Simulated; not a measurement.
# PbS: one atom moved over a plane

Aim: for PbS, map the energy of atom 2 (S) over a plane.

Computed with an electronic-structure code (DFT PBEsol, scalar-relativistic, plane waves, PAW, unless a step's input says otherwise).

### 1 The structure to begin with

The structure is cubic, space group Fm-3m (No. 225). Conventional cell: a = 5.930 Å, b = 5.930 Å, c = 5.930 Å, α = 90.00°, β = 90.00°, γ = 90.00°. Pb (site symmetry m-3m) is surrounded by 6 S at 2.96 Å. Around S (site symmetry m-3m) lie 6 Pb at 2.96 Å.

Coordinates:

```
CELL_PARAMETERS angstrom
0.00000 2.96500 2.96500
2.96500 0.00000 2.96500
2.96500 2.96500 0.00000
ATOMIC_POSITIONS crystal
Pb 0.00000 0.00000 0.00000
S 0.50000 0.50000 0.50000
```

Source of the structure: the Crystallography Open Database.

### 2 Probe: one point at the start

The input, input.yaml:

```yaml
crystal:
  lattice:
    - [0.0, 2.965, 2.965]
    - [2.965, 0.0, 2.965]
    - [2.965, 2.965, 0.0]
  atoms:
    - { symbol: Pb, position: [0.0, 0.0, 0.0] }
    - { symbol: S, position: [0.5, 0.5, 0.5] }
basis:
  ecutwfc: 420
kpoints:
  mp_grid: { grid: [6, 6, 6] }
hamiltonian:
  xc: pbesol
scf:
  occupations: { method: gaussian, width: 0.1 }
output:
  forces: true
  stress: true
  eigenvalues: true
```

Standard output, shortened:

```text
[...]
SCF converged after 6 iterations
Free energy (F): -12640.925956 eV
[...]
E sigma→0 (E₀):  -12640.925730 eV
Entropy (-TS):   -0.000451 eV (-0.226 meV/atom)
Fermi energy:    8.450474 eV
[...]
--- Forces (eV/Å), atoms counted from 1 ---
  atom   1  Pb    -0.00000000    -0.00000000    -0.00000000
  atom   2  S      0.00000000     0.00000000     0.00000000
[...]
--- Stress (GPa, compression-positive) ---
       -0.850415       0.000000       0.000000
       -0.000000      -0.850415      -0.000000
        0.000000       0.000000      -0.850415
  P = ⅓ Tr σ = -0.8504 GPa (-8.504 kbar)
--- Band table (eV; the first three rows and the last of 16) ---
  k-point 0: bands = ["-8.4322", "-8.4322", "-8.4322", "-8.4202", "-8.4202", "-5.2880", "2.2752", "6.1455", "6.1455", "6.1455", "13.4912", "13.4912", "13.4912", "14.9262"]
[...]
```


The cell is taken as given, not relaxed at this level.

### 3 Zero of the scan

Changes to input.yaml since step 2:

```diff
@@ -11,3 +11,3 @@
 kpoints:
-  mp_grid: { grid: [6, 6, 6] }
+  mp_grid: { grid: [10, 10, 10] }
 hamiltonian:
@@ -15,3 +15,3 @@
 scf:
-  occupations: { method: gaussian, width: 0.1 }
+  occupations: { method: gaussian, width: 0.03 }
 output:
```

Standard output, shortened:

```text
Warning: RAYON_NUM_THREADS=1 ignored (pool sized by the plan → 1); use --threads N
[...]
Pseudopotentials: kind: paw
Pseudopotential: Pb, paw, valence charge 14, recommended cutoff 420 eV (normal), Pb.paw
Pseudopotential: S, paw, valence charge 6, recommended cutoff 420 eV (normal), S.paw
Functional definition: PBEsol
[...]
Crystal: 2 atoms, lattice volume = 52.132 Å³
Basis set: ecut = 420 eV, 965 PW (Γ), exchange–correlation on 60×60×60 points (8 copies of the dense FFT grid, shifted against one another)
Bands: 14, of which v1, the nominal top of the filled ones, is band 10 counted from 1 (9 counted from 0)
Symmetry: 48 space group operations
Space group: Fm-3m (ITA 225), of the structure as read, at distance tolerance 3.7e-5 Å
k-points: 47 of 1000
[...]
SCF iter   1: F=—  HF=-12640.929622 eV  |F-HF|=—  |Δ(HF+E_count)|=         —  Δρ=4.08e-3  dr2=1.65e-2  ethr=1.77e-3  ⟨swp⟩=6.4  Hψ=4009  notcnv=0
[...]
SCF iter   6: F=-12640.923364 eV  HF=-12640.923364 eV  |F-HF|=1.31e-8  |Δ(HF+E_count)|=   9.18e-7  Δρ=5.66e-6  dr2=1.61e-8  ethr=5.00e-10  ⟨swp⟩=4.7  Hψ=3540  notcnv=0
[...]
SCF converged after 6 iterations
Free energy (F): -12640.923364 eV
[...]
E sigma→0 (E₀):  -12640.923364 eV
Fermi energy:    8.453005 eV
[...]
--- Forces (eV/Å), atoms counted from 1 ---
  atom   1  Pb    -0.00000000     0.00000000    -0.00000000
  atom   2  S      0.00000000     0.00000000    -0.00000000
[...]
--- Stress (GPa, compression-positive) ---
       -0.796511      -0.000000       0.000000
       -0.000000      -0.796511       0.000000
        0.000000       0.000000      -0.796511
  P = ⅓ Tr σ = -0.7965 GPa (-7.965 kbar)
--- Band table (eV; the first three rows and the last of 47) ---
  k-point 0: bands = ["-8.4330", "-8.4330", "-8.4330", "-8.4208", "-8.4208", "-5.2839", "2.2772", "6.1501", "6.1501", "6.1501", "13.4915", "13.4915", "13.4915", "14.9277"]
[...]
```

Run time: 2.3 s. Hardware: 1 thread of an x86-64 CPU, shared host; peak memory 0.4 GiB.

The reference gives a free energy of -12640.9234 eV, pressure -0.80 GPa, largest force 0.000 eV/Å and gap on the mesh 0.25 eV.

### 4 The scan: one atom moved over a plane

Atom 2 (S) is moved by p along (1.000, 0.000, 0.000) and q along (0.000, 0.000, 1.000) (Å), all else fixed; its images in the other cells move with it. Points alike by symmetry are run once.

### 5 Point p = -0.200, q = -0.200

Changes to input.yaml since step 3:

```diff
@@ -7,3 +7,3 @@
     - { symbol: Pb, position: [0.0, 0.0, 0.0] }
-    - { symbol: S, position: [0.5, 0.5, 0.5] }
+    - { symbol: S, position: [0.5, 0.4325463744, 0.5] }
 basis:
```

Standard output, shortened:

```text
Warning: RAYON_NUM_THREADS=1 ignored (pool sized by the plan → 1); use --threads N
[...]
Pseudopotentials: kind: paw
Pseudopotential: Pb, paw, valence charge 14, recommended cutoff 420 eV (normal), Pb.paw
Pseudopotential: S, paw, valence charge 6, recommended cutoff 420 eV (normal), S.paw
Functional definition: PBEsol
[...]
Crystal: 2 atoms, lattice volume = 52.132 Å³
Basis set: ecut = 420 eV, 965 PW (Γ), exchange–correlation on 60×60×60 points (8 copies of the dense FFT grid, shifted against one another)
Bands: 14, of which v1, the nominal top of the filled ones, is band 10 counted from 1 (9 counted from 0)
Symmetry: 4 space group operations
Space group: Imm2 (ITA 44), of the structure as read, at distance tolerance 3.7e-5 Å
k-points: 171 of 1000 (time reversal used)
[...]
SCF iter   1: F=—  HF=-12640.900265 eV  |F-HF|=—  |Δ(HF+E_count)|=         —  Δρ=4.62e-3  dr2=2.14e-2  ethr=1.77e-3  ⟨swp⟩=6.6  Hψ=15044  notcnv=0
[...]
SCF iter   6: F=-12640.892780 eV  HF=-12640.892780 eV  |F-HF|=2.96e-8  |Δ(HF+E_count)|=   3.17e-7  Δρ=1.15e-5  dr2=6.18e-8  ethr=5.00e-10  ⟨swp⟩=6.7  Hψ=13123  notcnv=0
[...]
SCF converged after 6 iterations
Free energy (F): -12640.892780 eV
[...]
E sigma→0 (E₀):  -12640.892780 eV
Fermi energy:    8.501362 eV
[...]
--- Forces (eV/Å), atoms counted from 1 ---
  atom   1  Pb    -0.22303183     0.00000000    -0.22303183
  atom   2  S      0.22302292     0.00000000     0.22302292
[...]
--- Stress (GPa, compression-positive) ---
        0.993155       0.000000       0.276603
        0.000000      -0.656855       0.000000
        0.276603       0.000000       0.993155
  P = ⅓ Tr σ = 0.4432 GPa (4.432 kbar)
--- Band table (eV; the first three rows and the last of 171) ---
  k-point 0: bands = ["-8.4073", "-8.4005", "-8.3993", "-8.3993", "-8.3973", "-5.3821", "2.3459", "5.9969", "6.1875", "6.1985", "12.9538", "12.9855", "13.5376", "14.9099"]
[...]
```

Wall time 11 s (1 thread of an x86-64 CPU, shared host); peak memory 0.5 GiB.

### 6 At p = -0.200, q = 0.000

Changes to input.yaml since step 5:

```diff
@@ -7,3 +7,3 @@
     - { symbol: Pb, position: [0.0, 0.0, 0.0] }
-    - { symbol: S, position: [0.5, 0.4325463744, 0.5] }
+    - { symbol: S, position: [0.5337268128, 0.4662731872, 0.4662731872] }
 basis:
```

Standard output, shortened:

```text
[...]
SCF converged after 6 iterations
Free energy (F): -12640.910866 eV
[...]
E sigma→0 (E₀):  -12640.910866 eV
Fermi energy:    8.466544 eV
[...]
--- Forces (eV/Å), atoms counted from 1 ---
  atom   1  Pb    -0.17887898     0.00000000     0.00000000
  atom   2  S      0.17885409    -0.00000000     0.00000000
[...]
--- Stress (GPa, compression-positive) ---
        0.912539       0.000000       0.000000
        0.000000      -0.731905      -0.000000
        0.000000      -0.000000      -0.731905
  P = ⅓ Tr σ = -0.1838 GPa (-1.838 kbar)
--- Band table (eV; the first three rows and the last of 102) ---
  k-point 0: bands = ["-8.4202", "-8.4137", "-8.4137", "-8.4111", "-8.4074", "-5.3356", "2.3112", "6.0753", "6.1678", "6.1678", "13.1784", "13.1784", "13.5443", "14.9114"]
[...]
```

Run time: 6.6 s. Hardware: 1 thread of an x86-64 CPU, shared host; peak memory 0.45 GiB.

### 7 At p = -0.200, q = -0.100

Changes to input.yaml since step 6:

```diff
@@ -7,3 +7,3 @@
     - { symbol: Pb, position: [0.0, 0.0, 0.0] }
-    - { symbol: S, position: [0.5337268128, 0.4662731872, 0.4662731872] }
+    - { symbol: S, position: [0.5168634064, 0.4494097808, 0.4831365936] }
 basis:
```

Standard output, shortened:

```text
Warning: RAYON_NUM_THREADS=1 ignored (pool sized by the plan → 1); use --threads N
[...]
Pseudopotentials: kind: paw
Pseudopotential: Pb, paw, valence charge 14, recommended cutoff 420 eV (normal), Pb.paw
Pseudopotential: S, paw, valence charge 6, recommended cutoff 420 eV (normal), S.paw
Functional definition: PBEsol
[...]
Crystal: 2 atoms, lattice volume = 52.132 Å³
Basis set: ecut = 420 eV, 965 PW (Γ), exchange–correlation on 60×60×60 points (8 copies of the dense FFT grid, shifted against one another)
Bands: 14, of which v1, the nominal top of the filled ones, is band 10 counted from 1 (9 counted from 0)
Symmetry: 2 space group operations
Space group: Cm (ITA 8), of the structure as read, at distance tolerance 3.7e-5 Å
k-points: 282 of 1000 (time reversal used)
[...]
SCF iter   1: F=—  HF=-12640.914305 eV  |F-HF|=—  |Δ(HF+E_count)|=         —  Δρ=4.50e-3  dr2=2.03e-2  ethr=1.77e-3  ⟨swp⟩=6.6  Hψ=24680  notcnv=0
[...]
SCF iter   6: F=-12640.907134 eV  HF=-12640.907134 eV  |F-HF|=3.63e-8  |Δ(HF+E_count)|=   1.49e-7  Δρ=1.16e-5  dr2=6.64e-8  ethr=5.00e-10  ⟨swp⟩=6.7  Hψ=21203  notcnv=0
[...]
SCF converged after 6 iterations
Free energy (F): -12640.907134 eV
[...]
E sigma→0 (E₀):  -12640.907134 eV
Fermi energy:    8.482662 eV
[...]
--- Forces (eV/Å), atoms counted from 1 ---
  atom   1  Pb    -0.19053262     0.00000000    -0.07990380
  atom   2  S      0.19051372     0.00000000     0.07990069
[...]
--- Stress (GPa, compression-positive) ---
        0.935510       0.000000       0.173442
        0.000000      -0.711084       0.000000
        0.173442       0.000000      -0.310466
  P = ⅓ Tr σ = -0.0287 GPa (-0.287 kbar)
--- Band table (eV; the first three rows and the last of 282) ---
  k-point 0: bands = ["-8.4163", "-8.4100", "-8.4095", "-8.4077", "-8.4046", "-5.3472", "2.3201", "6.0544", "6.1729", "6.1768", "13.1180", "13.1325", "13.5343", "14.9130"]
[...]
```

It took 18 s on 1 thread of an x86-64 CPU, shared host; peak memory 0.58 GiB.

### 8 Point p = -0.100, q = 0.000

Changes to input.yaml since step 7:

```diff
@@ -7,3 +7,3 @@
     - { symbol: Pb, position: [0.0, 0.0, 0.0] }
-    - { symbol: S, position: [0.5168634064, 0.4494097808, 0.4831365936] }
+    - { symbol: S, position: [0.5168634064, 0.4831365936, 0.4831365936] }
 basis:
```

Standard output, shortened:

```text
Warning: RAYON_NUM_THREADS=1 ignored (pool sized by the plan → 1); use --threads N
[...]
Pseudopotentials: kind: paw
Pseudopotential: Pb, paw, valence charge 14, recommended cutoff 420 eV (normal), Pb.paw
Pseudopotential: S, paw, valence charge 6, recommended cutoff 420 eV (normal), S.paw
Functional definition: PBEsol
[...]
Crystal: 2 atoms, lattice volume = 52.132 Å³
Basis set: ecut = 420 eV, 965 PW (Γ), exchange–correlation on 60×60×60 points (8 copies of the dense FFT grid, shifted against one another)
Bands: 14, of which v1, the nominal top of the filled ones, is band 10 counted from 1 (9 counted from 0)
Symmetry: 8 space group operations
Space group: I4mm (ITA 107), of the structure as read, at distance tolerance 3.7e-5 Å
k-points: 102 of 1000 (time reversal used)
[...]
SCF iter   1: F=—  HF=-12640.927799 eV  |F-HF|=—  |Δ(HF+E_count)|=         —  Δρ=4.22e-3  dr2=1.78e-2  ethr=1.77e-3  ⟨swp⟩=6.5  Hψ=8771  notcnv=0
[...]
SCF iter   7: F=-12640.921329 eV  HF=-12640.921329 eV  |F-HF|=1.59e-8  |Δ(HF+E_count)|=   9.07e-8  Δρ=5.78e-6  dr2=1.92e-8  ethr=5.00e-10  ⟨swp⟩=3.4  Hψ=5422  notcnv=0
[...]
SCF converged after 7 iterations
Free energy (F): -12640.921329 eV
[...]
E sigma→0 (E₀):  -12640.921329 eV
Fermi energy:    8.456374 eV
[...]
--- Forces (eV/Å), atoms counted from 1 ---
  atom   1  Pb    -0.04895127     0.00000000     0.00000000
  atom   2  S      0.04895398    -0.00000000    -0.00000000
[...]
--- Stress (GPa, compression-positive) ---
       -0.387753       0.000000       0.000000
        0.000000      -0.790872       0.000000
        0.000000       0.000000      -0.790872
  P = ⅓ Tr σ = -0.6565 GPa (-6.565 kbar)
--- Band table (eV; the first three rows and the last of 102) ---
  k-point 0: bands = ["-8.4299", "-8.4282", "-8.4282", "-8.4181", "-8.4176", "-5.2974", "2.2854", "6.1306", "6.1540", "6.1540", "13.4019", "13.4019", "13.5042", "14.9234"]
[...]
```

It took 7.1 s on 1 thread of an x86-64 CPU, shared host; peak memory 0.44 GiB.

### 9 At p = -0.100, q = -0.100

Changes to input.yaml since step 8:

```diff
@@ -7,3 +7,3 @@
     - { symbol: Pb, position: [0.0, 0.0, 0.0] }
-    - { symbol: S, position: [0.5168634064, 0.4831365936, 0.4831365936] }
+    - { symbol: S, position: [0.5, 0.4662731872, 0.5] }
 basis:
```

Standard output, shortened:

```text
Warning: RAYON_NUM_THREADS=1 ignored (pool sized by the plan → 1); use --threads N
[...]
Pseudopotentials: kind: paw
Pseudopotential: Pb, paw, valence charge 14, recommended cutoff 420 eV (normal), Pb.paw
Pseudopotential: S, paw, valence charge 6, recommended cutoff 420 eV (normal), S.paw
Functional definition: PBEsol
[...]
Crystal: 2 atoms, lattice volume = 52.132 Å³
Basis set: ecut = 420 eV, 965 PW (Γ), exchange–correlation on 60×60×60 points (8 copies of the dense FFT grid, shifted against one another)
Bands: 14, of which v1, the nominal top of the filled ones, is band 10 counted from 1 (9 counted from 0)
Symmetry: 4 space group operations
Space group: Imm2 (ITA 44), of the structure as read, at distance tolerance 3.7e-5 Å
k-points: 171 of 1000 (time reversal used)
[...]
SCF iter   1: F=—  HF=-12640.925312 eV  |F-HF|=—  |Δ(HF+E_count)|=         —  Δρ=4.29e-3  dr2=1.84e-2  ethr=1.77e-3  ⟨swp⟩=6.5  Hψ=14764  notcnv=0
[...]
SCF iter   6: F=-12640.918673 eV  HF=-12640.918673 eV  |F-HF|=4.24e-8  |Δ(HF+E_count)|=   3.53e-8  Δρ=1.03e-5  dr2=6.98e-8  ethr=5.00e-10  ⟨swp⟩=4.5  Hψ=11660  notcnv=0
[...]
SCF converged after 6 iterations
Free energy (F): -12640.918673 eV
[...]
E sigma→0 (E₀):  -12640.918673 eV
Fermi energy:    8.467377 eV
[...]
--- Forces (eV/Å), atoms counted from 1 ---
  atom   1  Pb    -0.05869469     0.00000000    -0.05869469
  atom   2  S      0.05866378     0.00000000     0.05866378
[...]
--- Stress (GPa, compression-positive) ---
       -0.366185       0.000000       0.105178
        0.000000      -0.766869       0.000000
        0.105178       0.000000      -0.366185
  P = ⅓ Tr σ = -0.4997 GPa (-4.997 kbar)
--- Band table (eV; the first three rows and the last of 171) ---
  k-point 0: bands = ["-8.4256", "-8.4235", "-8.4229", "-8.4145", "-8.4141", "-5.3097", "2.2944", "6.1105", "6.1590", "6.1610", "13.3225", "13.3344", "13.5026", "14.9230"]
[...]
```

It took 11 s on 1 thread of an x86-64 CPU, shared host; peak memory 0.5 GiB.

### 10 Results of the scan

Energy above the undisturbed cell in eV/cell; points alike by symmetry are filled in, and a dash was not computed:

```
 p \ q  -0.200  -0.100  0.000  0.100  0.200
-0.200   0.031   0.016  0.012  0.016  0.031
-0.100   0.016   0.005  0.002  0.005  0.016
 0.000   0.012   0.002  0.000  0.002  0.012
 0.100   0.016   0.005  0.002  0.005  0.016
 0.200   0.031   0.016  0.012  0.016  0.031
```

Pressure in GPa:

```
 p \ q  -0.200  -0.100  0.000  0.100  0.200
-0.200     0.4     0.0   -0.2    0.0    0.4
-0.100     0.0    -0.5   -0.7   -0.5    0.0
 0.000    -0.2    -0.7   -0.8   -0.7   -0.2
 0.100     0.0    -0.5   -0.7   -0.5    0.0
 0.200     0.4     0.0   -0.2    0.0    0.4
```

Gap on the mesh in eV:

```
 p \ q  -0.200  -0.100  0.000  0.100  0.200
-0.200    0.37    0.44   0.65   0.44   0.37
-0.100    0.44    0.28   0.39   0.28   0.44
 0.000    0.65    0.39   0.25   0.39   0.65
 0.100    0.44    0.28   0.39   0.28   0.44
 0.200    0.37    0.44   0.65   0.44   0.37
```

### 11 Summary of results

| quantity | value |
| --- | --- |
| highest point | 0.031 eV/cell at (p, q) = (-0.200, -0.200) |
| lowest point away from the origin | 0.002 eV/cell at (-0.100, 0.000) |

**Reading.** No computed point lies below the origin. The gap on the mesh runs from 0.25 to 0.65 eV over the map. Spin-orbit coupling is left out, which matters for the bands of Pb.

These are semilocal Kohn-Sham gaps, which aren't the measured quantity. Such gaps usually fall short of the measured ones; spin-orbit coupling, left out here, narrows gaps with Pb, so the two errors partly cancel.
